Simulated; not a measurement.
## Cr3Ni: convergence with smearing width

Crystal: Cr3Ni.

```xyz
4
Lattice="3.5693 0.0000 0.0000 0.0000 3.5693 0.0000 0.0000 0.0000 3.5693" Properties=species:S:1:pos:R:3 pbc="T T T"
Ni   -0.0226    0.0299   -0.0182
Cr    1.7762    0.0072    1.7656
Cr    1.8055    1.7660    0.0321
Cr    0.0029    1.7919    1.7370
```

The cell comes from a database or a generator and needn't be the stable form of this composition.

The cell isn't the ideal one: atoms moved at random, drawn with an rms of 0.05 Å.

```yaml
Program: an electronic-structure code
Task: convergence study
Functional: PBEsol
Potentials_or_basis: built-in PAW
Cutoff: "420 eV (not typed: the program's choice for these potentials)"
k_mesh: 6 × 6 × 6
Occupations: methfessel-paxton, width 0.3 eV
Spin: collinear spin, ferromagnetic start
Starting_moments: "[1.0, 3.0, 3.0, 3.0] μB"
```

These are the settings of the first run; the series varies smearing width, with any setting tied to it.

Hardware: 2 threads of Arm Neoverse V2, on a shared host.

The values tried are 0.3 eV, 0.2 eV, 0.15 eV, 0.1 eV, 0.05 eV, 0.025 eV, 0.01 eV, 0.005 eV, loosest first. From which on does the absolute moment stay within 0.02 μB of the tightest run that finished?

From 0.01 eV on.

```
smearing width  energy less the tightest run, at zero smearing (meV/atom)  pressure (GPa)  largest force (eV/Å)  absolute moment (μB)  SCF cycles  CPU time (s)  peak memory (GiB)
        0.3 eV                                                      -1.91           -8.25                 0.732                  0.00          25           130               0.61
        0.2 eV                                                      -0.61           -8.25                 0.737                  0.00          27           120               0.61
       0.15 eV                                                      -0.15           -8.26                 0.740                  0.00          29           130               0.61
        0.1 eV                                                       0.01           -8.26                 0.748                  0.00          29           140                0.6
       0.05 eV                                                      -0.02           -8.26                 0.760                  0.00          34           170               0.61
      0.025 eV                                                       0.00           -8.23                 0.762                  0.09          42           200               0.61
       0.01 eV                                                       0.00           -8.22                 0.764                  0.13          32           150               0.61
      0.005 eV                                                       0.00           -8.22                 0.764                  0.14          34           170               0.61
```

Against the tightest run, the energy stays within 1 meV/atom from 0.2 eV on; the pressure stays within 0.1 GPa from 0.3 eV on; the largest force stays within 0.005 eV/Å from 0.05 eV on. Narrower smearing needs a denser k mesh, so at a fixed mesh the narrowest width isn't the most accurate. The tightest run that finished is the yardstick and may itself not be fully converged.

Caveat, for the tightest run too: the PAW data sets come from PBE, with cores solved anew for the run's functional, which leaves a small shift of forces and pressure; the starting moments weren't kept.
